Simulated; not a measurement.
## CdHgSe2 under changes of volume

One of the cells (29.328 Å³/atom); the others are scaled copies at fixed shape and fractional positions:

```
CELL_PARAMETERS angstrom
4.36423 0.00000 0.00000
0.00000 4.36423 0.00000
0.00000 0.00000 6.15924
ATOMIC_POSITIONS crystal
Hg 0.00000 0.00000 0.00000
Cd 0.50000 0.50000 0.50000
Se 0.50000 0.00000 0.74699
Se 0.00000 0.50000 0.25301
```

The cell comes from a database or a generator and needn't be the stable form of this composition.

```yaml
Program: an electronic-structure code
Functional: PBEsol
Potentials_or_basis: built-in PAW
Cutoff: "420 eV (not typed: the program's choice for these potentials)"
k_mesh: 6 × 6 × 5
Occupations: fermi-dirac, width 0.05 eV
Spin: no spin polarisation
```

| volume (Å³/atom) | energy over the lowest point (meV/atom) | pressure (GPa) | largest force (eV/Å) |
| --- | --- | --- | --- |
| 27.568 | 4.75 | 1.8 | 0.004 |
| 28.155 | 0.29 | 0.6 | 0.009 |
| 28.741 | 0.00 | -0.4 | 0.013 |
| 29.328 | ? | ? | ? |
| 29.915 | 10.11 | -2.2 | 0.016 |
| 30.501 | 19.70 | -3.0 | 0.017 |
| 31.088 | 31.87 | -3.6 | 0.017 |

Task: What does the run at 29.328 Å³/atom give?

Result: Energy over the lowest point 3.41 meV/atom; pressure -1.4 GPa; largest force 0.015 eV/Å.

Worked out: A Birch-Murnaghan fit of order 3 (a polynomial in V^(-2/3)) to the other rows has its minimum at 28.49 Å³/atom with B0 = V·E''(V) = 52 GPa and B' = 4.9 at fixed shape and positions, which overstates the stiffness. It gives 3.42 meV/atom at 29.328 Å³/atom, against the run's 3.41, and -dE/dV = -1.4 GPa, against -1.4.

Energies are extrapolated to zero smearing.

Caveats: the PAW data sets come from PBE, with cores solved anew for the run's functional, which leaves a small shift of forces and pressure.

Cost: 7 timed runs behind this (PBEsol single point; inputs of 4 atoms) needed 7 to 10 s of wall time each (median 9.9 s), on one thread of Intel Xeon at 2.3 GHz. Launch command: `dft run input.yaml --threads 1 --pin off --max-ram 3584MiB --backend cpu --events-out ev --progress --plain --runs-dir out`. The hosts were shared, and the program was a development build.
